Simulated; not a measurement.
# GeHO (doublet): PBE, r2SCAN, PBE0, B3LYP, wB97M-V, B2PLYP, PBE-QIDH, RPA-PBE over vertical spin and charge gaps, cc-pVDZ, part 2 of 3

Gaussian basis; cc-pVDZ, all electrons in the functionals, frozen cores in the correlation of double hybrids and RPA. Earlier steps stand in the parts before.

## 16. B3LYP, charge 1, singlet

The input, in.yaml:

```yaml
crystal:
  periodic: [false, false, false]
  atoms:
    - {symbol: Ge, position_ang: [0.000000, -0.040516, 0.285357]}
    - {symbol: O, position_ang: [0.000000, 0.097280, -1.360296]}
    - {symbol: H, position_ang: [0.000000, 1.375714, 1.027442]}
basis:
  gaussian: {orbitals: cc-pVDZ}
total_charge: 1
magnetization: {spin_polarized: true, initial_magnetization: 0}
hamiltonian: {xc: {name: B3LYP}}
```

On the command line:

```
> dft run in.yaml --threads 1 --pin off --events-out ev --progress --plain --max-ram 2560MiB --backend cpu
```

Output, cut to the lines that bear on the results:

```text
Functional definition: B3LYP
  name "B3LYP"
  cite "Stephens, Devlin, Chabalowski & Frisch, J. Phys. Chem. 98, 11623 (1994) doi:10.1021/j100096a001"
  cite "Becke, Phys. Rev. A 38, 3098 (1988) doi:10.1103/PhysRevA.38.3098"
  cite "Lee, Yang & Parr, Phys. Rev. B 37, 785 (1988) doi:10.1103/PhysRevB.37.785"
  cite "Vosko, Wilk & Nusair, Can. J. Phys. 58, 1200 (1980) doi:10.1139/p80-159"
[...]
500 factors; integrals over basis functions are off by at most 1.2e-3 eV
[...]
mean field -58570.31791622 eV, -2152.4194830337 hartree, gradient 1.3e-5 eV, S^2 0.273248; 5 other end points of the search recorded, 0 dependent functions left out
reference -58570.31808092 eV, -2152.4194890865 hartree; 20, 20 occupied and 26, 26 virtual orbitals, 500 factors
Total energy: -58570.31808092 eV, -2152.4194890865 hartree
```

Wall time 2.4 s (1 thread of AMD EPYC 7R13, shared host).

From the report: ⟨S²⟩ of the determinant 0.273 (pure singlet: 0.00).

From charge 0, doublet: +9.802 eV.

## 17. B3LYP, charge 1, triplet

Edit in.yaml of step 16 so:

```diff
@@ -9,3 +9,3 @@
 total_charge: 1
-magnetization: {spin_polarized: true, initial_magnetization: 0}
+magnetization: {spin_polarized: true, initial_magnetization: 2}
 hamiltonian: {xc: {name: B3LYP}}
```

The command is unchanged.

Output, cut to the lines that bear on the results:

```text
Functional definition: B3LYP
  name "B3LYP"
  cite "Stephens, Devlin, Chabalowski & Frisch, J. Phys. Chem. 98, 11623 (1994) doi:10.1021/j100096a001"
  cite "Becke, Phys. Rev. A 38, 3098 (1988) doi:10.1103/PhysRevA.38.3098"
  cite "Lee, Yang & Parr, Phys. Rev. B 37, 785 (1988) doi:10.1103/PhysRevB.37.785"
  cite "Vosko, Wilk & Nusair, Can. J. Phys. 58, 1200 (1980) doi:10.1139/p80-159"
[...]
500 factors; integrals over basis functions are off by at most 1.2e-3 eV
[...]
mean field -58569.31867774 eV, -2152.3827616970 hartree, gradient 3.4e-6 eV, S^2 2.009175; 3 other end points of the search recorded, 0 dependent functions left out
reference -58569.31884199 eV, -2152.3827677328 hartree; 21, 19 occupied and 25, 27 virtual orbitals, 500 factors
Total energy: -58569.31884199 eV, -2152.3827677328 hartree
```

It took 2.1 s on 1 thread of AMD EPYC 7R13, shared host.

From the report: ⟨S²⟩ of the determinant 2.009 (pure triplet: 2.00).

From charge 0, doublet: +10.802 eV.

## 18. wB97M-V, charge 0, doublet

Edit in.yaml of step 17 so:

```diff
@@ -8,4 +8,4 @@
   gaussian: {orbitals: cc-pVDZ}
-total_charge: 1
-magnetization: {spin_polarized: true, initial_magnetization: 2}
-hamiltonian: {xc: {name: B3LYP}}
+magnetization: {spin_polarized: true, initial_magnetization: 1}
+hamiltonian: {xc: {name: wB97M-V}}
+output: {orbitals: {seedname: orbitals}}
```

Same command.

Output, cut to the lines that bear on the results:

```text
Functional definition: wB97M-V
  name "wB97M-V"
  cite "Mardirossian & Head-Gordon, J. Chem. Phys. 144, 214110 (2016) doi:10.1063/1.4952647"
  cite "Becke, J. Chem. Phys. 107, 8554 (1997) doi:10.1063/1.475007"
  cite "Vydrov & Van Voorhis, J. Chem. Phys. 133, 244103 (2010) doi:10.1063/1.3521275"
  # Of w^i u^j: cxij and so on, Table III.
[...]
  gx(w, u) = 1 - cx + cx01*u + cx10*w
[...]
503 factors; integrals over basis functions are off by at most 1.2e-3 eV
127 factors; integrals over basis functions are off by at most 4.5e-6 eV
[...]
mean field -58574.97705878 eV, -2152.5907033647 hartree, gradient 8.0e-5 eV, S^2 0.761737; 0 other end points of the search recorded, 0 dependent functions left out
reference -58574.97708805 eV, -2152.5907044404 hartree; 21, 20 occupied and 25, 26 virtual orbitals, 503 factors
Total energy: -58574.97708805 eV, -2152.5907044404 hartree
```

Run time: 4.6 s. Hardware: 1 thread of AMD EPYC 7R13, shared host.

From the report: ⟨S²⟩ of the determinant 0.762 (pure doublet: 0.75).

## 19. wB97M-V, charge 0, quartet

Edit in.yaml of step 18 so:

```diff
@@ -8,4 +8,4 @@
   gaussian: {orbitals: cc-pVDZ}
-magnetization: {spin_polarized: true, initial_magnetization: 1}
+magnetization: {spin_polarized: true, initial_magnetization: 3}
 hamiltonian: {xc: {name: wB97M-V}}
-output: {orbitals: {seedname: orbitals}}
+output: {forces: true, orbitals: {seedname: orbitals}}
```

Launched as before.

Output:

```text
Functional definition: wB97M-V
  name "wB97M-V"
  cite "Mardirossian & Head-Gordon, J. Chem. Phys. 144, 214110 (2016) doi:10.1063/1.4952647"
  cite "Becke, J. Chem. Phys. 107, 8554 (1997) doi:10.1063/1.475007"
  cite "Vydrov & Van Voorhis, J. Chem. Phys. 133, 244103 (2010) doi:10.1063/1.3521275"
  # Of w^i u^j: cxij and so on, Table III.
  parameter omega = 0.3/bohr
  parameter cx = 0.15
  parameter cx01 = 1.007
  parameter cx10 = 0.259
  parameter css00 = 0.443
  parameter css04 = -1.437
  parameter css10 = -4.535
  parameter css20 = -3.390
  parameter css43 = 4.278
  parameter cos00 = 1.000
  parameter cos10 = 1.358
  parameter cos20 = 2.924
  parameter cos21 = -8.812
  parameter cos60 = -1.390
  parameter cos61 = 9.142
  parameter b = 6.0
  parameter c = 0.01
  gx(w, u) = 1 - cx + cx01*u + cx10*w
  gss(w, u) = css00 + css04*u^4 + css10*w + css20*w^2 + css43*w^4*u^3
  gos(w, u) = cos00 + cos10*w + (cos20 + cos21*u)*w^2 + (cos60 + cos61*u)*w^6
  exchange = spin_sum(e_x_unif_sr(omega)*gx(b97_w, b97_u_x)) + cx*exact_x_sr(omega) + exact_x_lr(omega)
  correlation = spin_sum(e_c_pw_mod_same_spin*gss(b97_w, b97_u_same))
      + integral(e_c_pw_mod_opposite_spin*gos(b97_w_opposite, b97_u_opposite)) + vv10(b, c)
503 factors; integrals over basis functions are off by at most 1.2e-3 eV
127 factors; integrals over basis functions are off by at most 4.5e-6 eV
mean field evaluation 1: about -58570.0022 eV, gradient 1.7e1 eV
mean field evaluation 2: about -58569.7938 eV, gradient 2.0e1 eV
mean field evaluation 4: about -58571.3900 eV, gradient 7.9e-1 eV
mean field evaluation 8: about -58571.4565 eV, gradient 4.1e-1 eV
mean field evaluation 16: about -58571.4801 eV, gradient 4.4e-3 eV
mean field evaluation 32: about -58571.4862 eV, gradient 1.9e-2 eV
mean field evaluation 64: about -58571.4888 eV, gradient 1.3e-2 eV
mean field -58571.48925123 eV, -2152.4625288014 hartree, gradient 2.6e-9 eV, S^2 3.755817; 4 other end points of the search recorded, 0 dependent functions left out
the calculation of the forces begins
reference -58571.48927915 eV, -2152.4625298275 hartree; 22, 19 occupied and 24, 27 virtual orbitals, 503 factors
Total energy: -58571.48927915 eV, -2152.4625298275 hartree
Atom 0 at     0.000000    -0.040516     0.285357 Å, force     0.000000    -0.095097     7.677126 eV/Å
Atom 1 at     0.000000     0.097280    -1.360296 Å, force    -0.000000     0.531373    -7.567358 eV/Å
Atom 2 at     0.000000     1.375714     1.027442 Å, force    -0.000000    -0.436275    -0.109768 eV/Å
Dipole moment:     0.000000    -0.011075     0.173280 e Å
```

Wall time 34 s (1 thread of AMD EPYC 7R13, shared host).

From the report: ⟨S²⟩ of the determinant 3.756 (pure quartet: 3.75).

From charge 0, doublet: +3.488 eV.

## 20. wB97M-V, charge 1, singlet

Edit in.yaml of step 19 so:

```diff
@@ -8,4 +8,5 @@
   gaussian: {orbitals: cc-pVDZ}
-magnetization: {spin_polarized: true, initial_magnetization: 3}
+total_charge: 1
+magnetization: {spin_polarized: true, initial_magnetization: 0}
 hamiltonian: {xc: {name: wB97M-V}}
-output: {forces: true, orbitals: {seedname: orbitals}}
+output: {orbitals: {seedname: orbitals}}
```

The command is unchanged.

Output, cut to the lines that bear on the results:

```text
Functional definition: wB97M-V
  name "wB97M-V"
  cite "Mardirossian & Head-Gordon, J. Chem. Phys. 144, 214110 (2016) doi:10.1063/1.4952647"
  cite "Becke, J. Chem. Phys. 107, 8554 (1997) doi:10.1063/1.475007"
  cite "Vydrov & Van Voorhis, J. Chem. Phys. 133, 244103 (2010) doi:10.1063/1.3521275"
  # Of w^i u^j: cxij and so on, Table III.
[...]
  gx(w, u) = 1 - cx + cx01*u + cx10*w
[...]
500 factors; integrals over basis functions are off by at most 1.2e-3 eV
127 factors; integrals over basis functions are off by at most 4.5e-6 eV
[...]
mean field -58565.27031132 eV, -2152.2339869749 hartree, gradient 3.7e-5 eV, S^2 0.362713; 5 other end points of the search recorded, 0 dependent functions left out
reference -58565.27034088 eV, -2152.2339880612 hartree; 20, 20 occupied and 26, 26 virtual orbitals, 500 factors
Total energy: -58565.27034088 eV, -2152.2339880612 hartree
```

It took 11 s on 1 thread of AMD EPYC 7R13, shared host.

From the report: ⟨S²⟩ of the determinant 0.363 (pure singlet: 0.00).

From charge 0, doublet: +9.707 eV.

## 21. wB97M-V, charge 1, triplet

Edit in.yaml of step 20 so:

```diff
@@ -9,4 +9,4 @@
 total_charge: 1
-magnetization: {spin_polarized: true, initial_magnetization: 0}
+magnetization: {spin_polarized: true, initial_magnetization: 2}
 hamiltonian: {xc: {name: wB97M-V}}
-output: {orbitals: {seedname: orbitals}}
+output: {forces: true, orbitals: {seedname: orbitals}}
```

Same command.

Output:

```text
Functional definition: wB97M-V
  name "wB97M-V"
  cite "Mardirossian & Head-Gordon, J. Chem. Phys. 144, 214110 (2016) doi:10.1063/1.4952647"
  cite "Becke, J. Chem. Phys. 107, 8554 (1997) doi:10.1063/1.475007"
  cite "Vydrov & Van Voorhis, J. Chem. Phys. 133, 244103 (2010) doi:10.1063/1.3521275"
  # Of w^i u^j: cxij and so on, Table III.
  parameter omega = 0.3/bohr
  parameter cx = 0.15
  parameter cx01 = 1.007
  parameter cx10 = 0.259
  parameter css00 = 0.443
  parameter css04 = -1.437
  parameter css10 = -4.535
  parameter css20 = -3.390
  parameter css43 = 4.278
  parameter cos00 = 1.000
  parameter cos10 = 1.358
  parameter cos20 = 2.924
  parameter cos21 = -8.812
  parameter cos60 = -1.390
  parameter cos61 = 9.142
  parameter b = 6.0
  parameter c = 0.01
  gx(w, u) = 1 - cx + cx01*u + cx10*w
  gss(w, u) = css00 + css04*u^4 + css10*w + css20*w^2 + css43*w^4*u^3
  gos(w, u) = cos00 + cos10*w + (cos20 + cos21*u)*w^2 + (cos60 + cos61*u)*w^6
  exchange = spin_sum(e_x_unif_sr(omega)*gx(b97_w, b97_u_x)) + cx*exact_x_sr(omega) + exact_x_lr(omega)
  correlation = spin_sum(e_c_pw_mod_same_spin*gss(b97_w, b97_u_same))
      + integral(e_c_pw_mod_opposite_spin*gos(b97_w_opposite, b97_u_opposite)) + vv10(b, c)
500 factors; integrals over basis functions are off by at most 1.2e-3 eV
127 factors; integrals over basis functions are off by at most 4.5e-6 eV
mean field evaluation 1: about -58540.6033 eV, gradient 6.9e1 eV
mean field evaluation 2: about -58397.3881 eV, gradient 1.4e2 eV
mean field evaluation 4: about -58563.3034 eV, gradient 3.7e0 eV
mean field evaluation 8: about -58564.1350 eV, gradient 1.2e0 eV
mean field evaluation 16: about -58564.3738 eV, gradient 1.9e-2 eV
mean field evaluation 32: about -58564.3738 eV, gradient 3.8e-7 eV
mean field -58564.37377347 eV, -2152.2010398167 hartree, gradient 3.2e-7 eV, S^2 2.009977; 3 other end points of the search recorded, 0 dependent functions left out
the calculation of the forces begins
reference -58564.37380260 eV, -2152.2010408872 hartree; 21, 19 occupied and 25, 27 virtual orbitals, 500 factors
Total energy: -58564.37380260 eV, -2152.2010408872 hartree
Atom 0 at     0.000000    -0.040516     0.285357 Å, force     0.000000    -0.361536     5.088766 eV/Å
Atom 1 at     0.000000     0.097280    -1.360296 Å, force    -0.000000     0.531784    -4.853901 eV/Å
Atom 2 at     0.000000     1.375714     1.027442 Å, force    -0.000000    -0.170249    -0.234865 eV/Å
Dipole moment:     0.000000     0.005978     0.461724 e Å
```

It took 11 s on 1 thread of AMD EPYC 7R13, shared host.

From the report: ⟨S²⟩ of the determinant 2.010 (pure triplet: 2.00).

From charge 0, doublet: +10.603 eV.

## 22. B2PLYP, charge 0, doublet

The input, in.yaml:

```yaml
crystal:
  periodic: [false, false, false]
  atoms:
    - {symbol: Ge, position_ang: [0.000000, -0.040516, 0.285357]}
    - {symbol: O, position_ang: [0.000000, 0.097280, -1.360296]}
    - {symbol: H, position_ang: [0.000000, 1.375714, 1.027442]}
basis:
  gaussian: {orbitals: cc-pVDZ}
magnetization: {spin_polarized: true, initial_magnetization: 1}
hamiltonian: {xc: {name: B2PLYP}}
correlation: {electrons: outside_noble_gas}
```

The command is unchanged.

Output, cut to the lines that bear on the results:

```text
Functional definition: B2PLYP
  name "B2PLYP"
  cite "Grimme, J. Chem. Phys. 124, 034108 (2006) doi:10.1063/1.2148954"
  cite "Becke, Phys. Rev. A 38, 3098 (1988) doi:10.1103/PhysRevA.38.3098"
  cite "Lee, Yang & Parr, Phys. Rev. B 37, 785 (1988) doi:10.1103/PhysRevB.37.785"
[...]
503 factors; integrals over basis functions are off by at most 1.2e-3 eV
[...]
mean field -58563.23257768 eV, -2152.1591016450 hartree, gradient 1.3e-6 eV, S^2 0.778947; 6 other end points of the search recorded, 0 dependent functions left out
15 core orbitals not correlated: weight in the atoms' cores, before any rotation towards them, 0.983 or more for the frozen orbitals, at most 0.019 for the correlated occupied ones
reference -58563.23268821 eV, -2152.1591057069 hartree; 6, 5 occupied and 25, 26 virtual orbitals, 503 factors
second order -9.50069267 eV of doubles, -0.00000000 eV of singles
Total energy: -58565.79787523 eV, -2152.2533745912 hartree
```

Wall time 2.9 s (1 thread of AMD EPYC 7R13, shared host).

From the report: ⟨S²⟩ of the determinant 0.779 (pure doublet: 0.75).

## 23. B2PLYP, charge 0, quartet

Edit in.yaml of step 22 so:

```diff
@@ -8,3 +8,3 @@
   gaussian: {orbitals: cc-pVDZ}
-magnetization: {spin_polarized: true, initial_magnetization: 1}
+magnetization: {spin_polarized: true, initial_magnetization: 3}
 hamiltonian: {xc: {name: B2PLYP}}
```

Launched as before.

Output, cut to the lines that bear on the results:

```text
Functional definition: B2PLYP
  name "B2PLYP"
  cite "Grimme, J. Chem. Phys. 124, 034108 (2006) doi:10.1063/1.2148954"
  cite "Becke, Phys. Rev. A 38, 3098 (1988) doi:10.1103/PhysRevA.38.3098"
  cite "Lee, Yang & Parr, Phys. Rev. B 37, 785 (1988) doi:10.1103/PhysRevB.37.785"
[...]
503 factors; integrals over basis functions are off by at most 1.2e-3 eV
[...]
mean field -58560.40284205 eV, -2152.0551107786 hartree, gradient 1.8e-8 eV, S^2 3.759788; 5 other end points of the search recorded, 0 dependent functions left out
15 core orbitals not correlated: weight in the atoms' cores, before any rotation towards them, 0.960 or more for the frozen orbitals, at most 0.038 for the correlated occupied ones
reference -58560.40295615 eV, -2152.0551149716 hartree; 7, 4 occupied and 24, 27 virtual orbitals, 503 factors
second order -6.62027153 eV of doubles, -0.00000000 eV of singles
Total energy: -58562.19042946 eV, -2152.1208034043 hartree
```

Run time: 6 s. Hardware: 1 thread of AMD EPYC 7R13, shared host.

From the report: ⟨S²⟩ of the determinant 3.760 (pure quartet: 3.75).

From charge 0, doublet: +3.607 eV.

## 24. B2PLYP, charge 1, singlet

Edit in.yaml of step 23 so:

```diff
@@ -8,3 +8,4 @@
   gaussian: {orbitals: cc-pVDZ}
-magnetization: {spin_polarized: true, initial_magnetization: 3}
+total_charge: 1
+magnetization: {spin_polarized: true, initial_magnetization: 0}
 hamiltonian: {xc: {name: B2PLYP}}
```

Launched as before.

Output, cut to the lines that bear on the results:

```text
Functional definition: B2PLYP
  name "B2PLYP"
  cite "Grimme, J. Chem. Phys. 124, 034108 (2006) doi:10.1063/1.2148954"
  cite "Becke, Phys. Rev. A 38, 3098 (1988) doi:10.1103/PhysRevA.38.3098"
  cite "Lee, Yang & Parr, Phys. Rev. B 37, 785 (1988) doi:10.1103/PhysRevB.37.785"
[...]
500 factors; integrals over basis functions are off by at most 1.2e-3 eV
[...]
mean field -58553.87440623 eV, -2151.8151951874 hartree, gradient 5.2e-6 eV, S^2 0.717233; 10 other end points of the search recorded, 0 dependent functions left out
15 core orbitals not correlated: weight in the atoms' cores, before any rotation towards them, 0.981 or more for the frozen orbitals, at most 0.020 for the correlated occupied ones
reference -58553.87451067 eV, -2151.8151990255 hartree; 5, 5 occupied and 26, 26 virtual orbitals, 500 factors
second order -7.75092500 eV of doubles, -0.00000000 eV of singles
Total energy: -58555.96726042 eV, -2151.8921061604 hartree
```

Run time: 6.5 s. Hardware: 1 thread of AMD EPYC 7R13, shared host.

From the report: ⟨S²⟩ of the determinant 0.717 (pure singlet: 0.00). The determinant is far from a pure spin state, so its energy mixes those of several spin states (harmless only where they are near-degenerate, as at dissociation).

From charge 0, doublet: +9.831 eV.

## 25. B2PLYP, charge 1, triplet

Edit in.yaml of step 24 so:

```diff
@@ -9,3 +9,3 @@
 total_charge: 1
-magnetization: {spin_polarized: true, initial_magnetization: 0}
+magnetization: {spin_polarized: true, initial_magnetization: 2}
 hamiltonian: {xc: {name: B2PLYP}}
```

The command is unchanged.

Output, cut to the lines that bear on the results:

```text
Functional definition: B2PLYP
  name "B2PLYP"
  cite "Grimme, J. Chem. Phys. 124, 034108 (2006) doi:10.1063/1.2148954"
  cite "Becke, Phys. Rev. A 38, 3098 (1988) doi:10.1103/PhysRevA.38.3098"
  cite "Lee, Yang & Parr, Phys. Rev. B 37, 785 (1988) doi:10.1103/PhysRevB.37.785"
[...]
500 factors; integrals over basis functions are off by at most 1.2e-3 eV
[...]
mean field -58553.31057941 eV, -2151.7944749339 hartree, gradient 2.5e-6 eV, S^2 2.016057; 6 other end points of the search recorded, 0 dependent functions left out
15 core orbitals not correlated: weight in the atoms' cores, before any rotation towards them, 0.975 or more for the frozen orbitals, at most 0.026 for the correlated occupied ones
reference -58553.31068414 eV, -2151.7944787828 hartree; 6, 4 occupied and 25, 27 virtual orbitals, 500 factors
second order -6.74363624 eV of doubles, -0.00000000 eV of singles
Total energy: -58555.13146593 eV, -2151.8613912793 hartree
```

It took 3.8 s on 1 thread of AMD EPYC 7R13, shared host.

From the report: ⟨S²⟩ of the determinant 2.016 (pure triplet: 2.00).

From charge 0, doublet: +10.666 eV.

## 26. PBE-QIDH, charge 0, doublet

Edit in.yaml of step 25 so:

```diff
@@ -8,5 +8,4 @@
   gaussian: {orbitals: cc-pVDZ}
-total_charge: 1
-magnetization: {spin_polarized: true, initial_magnetization: 2}
-hamiltonian: {xc: {name: B2PLYP}}
+magnetization: {spin_polarized: true, initial_magnetization: 1}
+hamiltonian: {xc: {name: PBE-QIDH}}
 correlation: {electrons: outside_noble_gas}
```

Same command.

Output, cut to the lines that bear on the results:

```text
Functional definition: PBE-QIDH
  name "PBE-QIDH"
  cite "Brémond, Sancho-García, Pérez-Jiménez & Adamo, J. Chem. Phys. 141, 031101 (2014) doi:10.1063/1.4890314"
  cite "Perdew, Burke & Ernzerhof, Phys. Rev. Lett. 77, 3865 (1996) doi:10.1103/PhysRevLett.77.3865"
[...]
503 factors; integrals over basis functions are off by at most 1.2e-3 eV
[...]
mean field -58555.10265857 eV, -2151.8603326284 hartree, gradient 3.9e-6 eV, S^2 0.790758; 6 other end points of the search recorded, 0 dependent functions left out
15 core orbitals not correlated: weight in the atoms' cores, before any rotation towards them, 0.983 or more for the frozen orbitals, at most 0.019 for the correlated occupied ones
reference -58555.10266642 eV, -2151.8603329168 hartree; 6, 5 occupied and 25, 26 virtual orbitals, 503 factors
second order -8.30417080 eV of doubles, -0.00000000 eV of singles
Total energy: -58557.87072336 eV, -2151.9620571329 hartree
```

Wall time 3.3 s (1 thread of AMD EPYC 7R13, shared host).

From the report: ⟨S²⟩ of the determinant 0.791 (pure doublet: 0.75).

## 27. PBE-QIDH, charge 0, quartet

Edit in.yaml of step 26 so:

```diff
@@ -8,3 +8,3 @@
   gaussian: {orbitals: cc-pVDZ}
-magnetization: {spin_polarized: true, initial_magnetization: 1}
+magnetization: {spin_polarized: true, initial_magnetization: 3}
 hamiltonian: {xc: {name: PBE-QIDH}}
```

The command is unchanged.

Output, cut to the lines that bear on the results:

```text
Functional definition: PBE-QIDH
  name "PBE-QIDH"
  cite "Brémond, Sancho-García, Pérez-Jiménez & Adamo, J. Chem. Phys. 141, 031101 (2014) doi:10.1063/1.4890314"
  cite "Perdew, Burke & Ernzerhof, Phys. Rev. Lett. 77, 3865 (1996) doi:10.1103/PhysRevLett.77.3865"
[...]
503 factors; integrals over basis functions are off by at most 1.2e-3 eV
[...]
mean field -58552.69035192 eV, -2151.7716819941 hartree, gradient 2.4e-6 eV, S^2 3.760275; 3 other end points of the search recorded, 0 dependent functions left out
15 core orbitals not correlated: weight in the atoms' cores, before any rotation towards them, 0.963 or more for the frozen orbitals, at most 0.035 for the correlated occupied ones
reference -58552.69036085 eV, -2151.7716823221 hartree; 7, 4 occupied and 24, 27 virtual orbitals, 503 factors
second order -6.08173920 eV of doubles, -0.00000000 eV of singles
Total energy: -58554.71760725 eV, -2151.8461822532 hartree
```

It took 5.5 s on 1 thread of AMD EPYC 7R13, shared host.

From the report: ⟨S²⟩ of the determinant 3.760 (pure quartet: 3.75).

From charge 0, doublet: +3.153 eV.

## 28. RPA-PBE, charge 0, doublet

The input, in.yaml:

```yaml
crystal:
  periodic: [false, false, false]
  atoms:
    - {symbol: Ge, position_ang: [0.000000, -0.040516, 0.285357]}
    - {symbol: O, position_ang: [0.000000, 0.097280, -1.360296]}
    - {symbol: H, position_ang: [0.000000, 1.375714, 1.027442]}
basis:
  gaussian: {orbitals: cc-pVDZ}
magnetization: {spin_polarized: true, initial_magnetization: 1}
hamiltonian: {xc: {name: PBE}}
correlation: {method: rpa, electrons: outside_noble_gas}
```

The command is unchanged.

Output, cut to the lines that bear on the results:

```text
Functional definition: PBE
  name "PBE"
  cite "Perdew, Burke & Ernzerhof, Phys. Rev. Lett. 77, 3865 (1996) doi:10.1103/PhysRevLett.77.3865"
  parent pbe
[...]
503 factors; integrals over basis functions are off by at most 1.2e-3 eV
[...]
mean field -58568.34279090 eV, -2152.3468985170 hartree, gradient 2.2e-6 eV, S^2 0.753966; 2 other end points of the search recorded, 0 dependent functions left out
15 core orbitals not correlated: weight in the atoms' cores, before any rotation towards them, 0.976 or more for the frozen orbitals, at most 0.024 for the correlated occupied ones
reference -58522.56850415 eV, -2150.6647245060 hartree; 6, 5 occupied and 25, 26 virtual orbitals, 503 factors
Total energy: -58534.72203270 eV, -2151.1113584421 hartree
```

Run time: 1.8 s. Hardware: 1 thread of AMD EPYC 7R13, shared host.

From the report: ⟨S²⟩ of the determinant 0.754 (pure doublet: 0.75).

(Continued in part 3 of 3.)
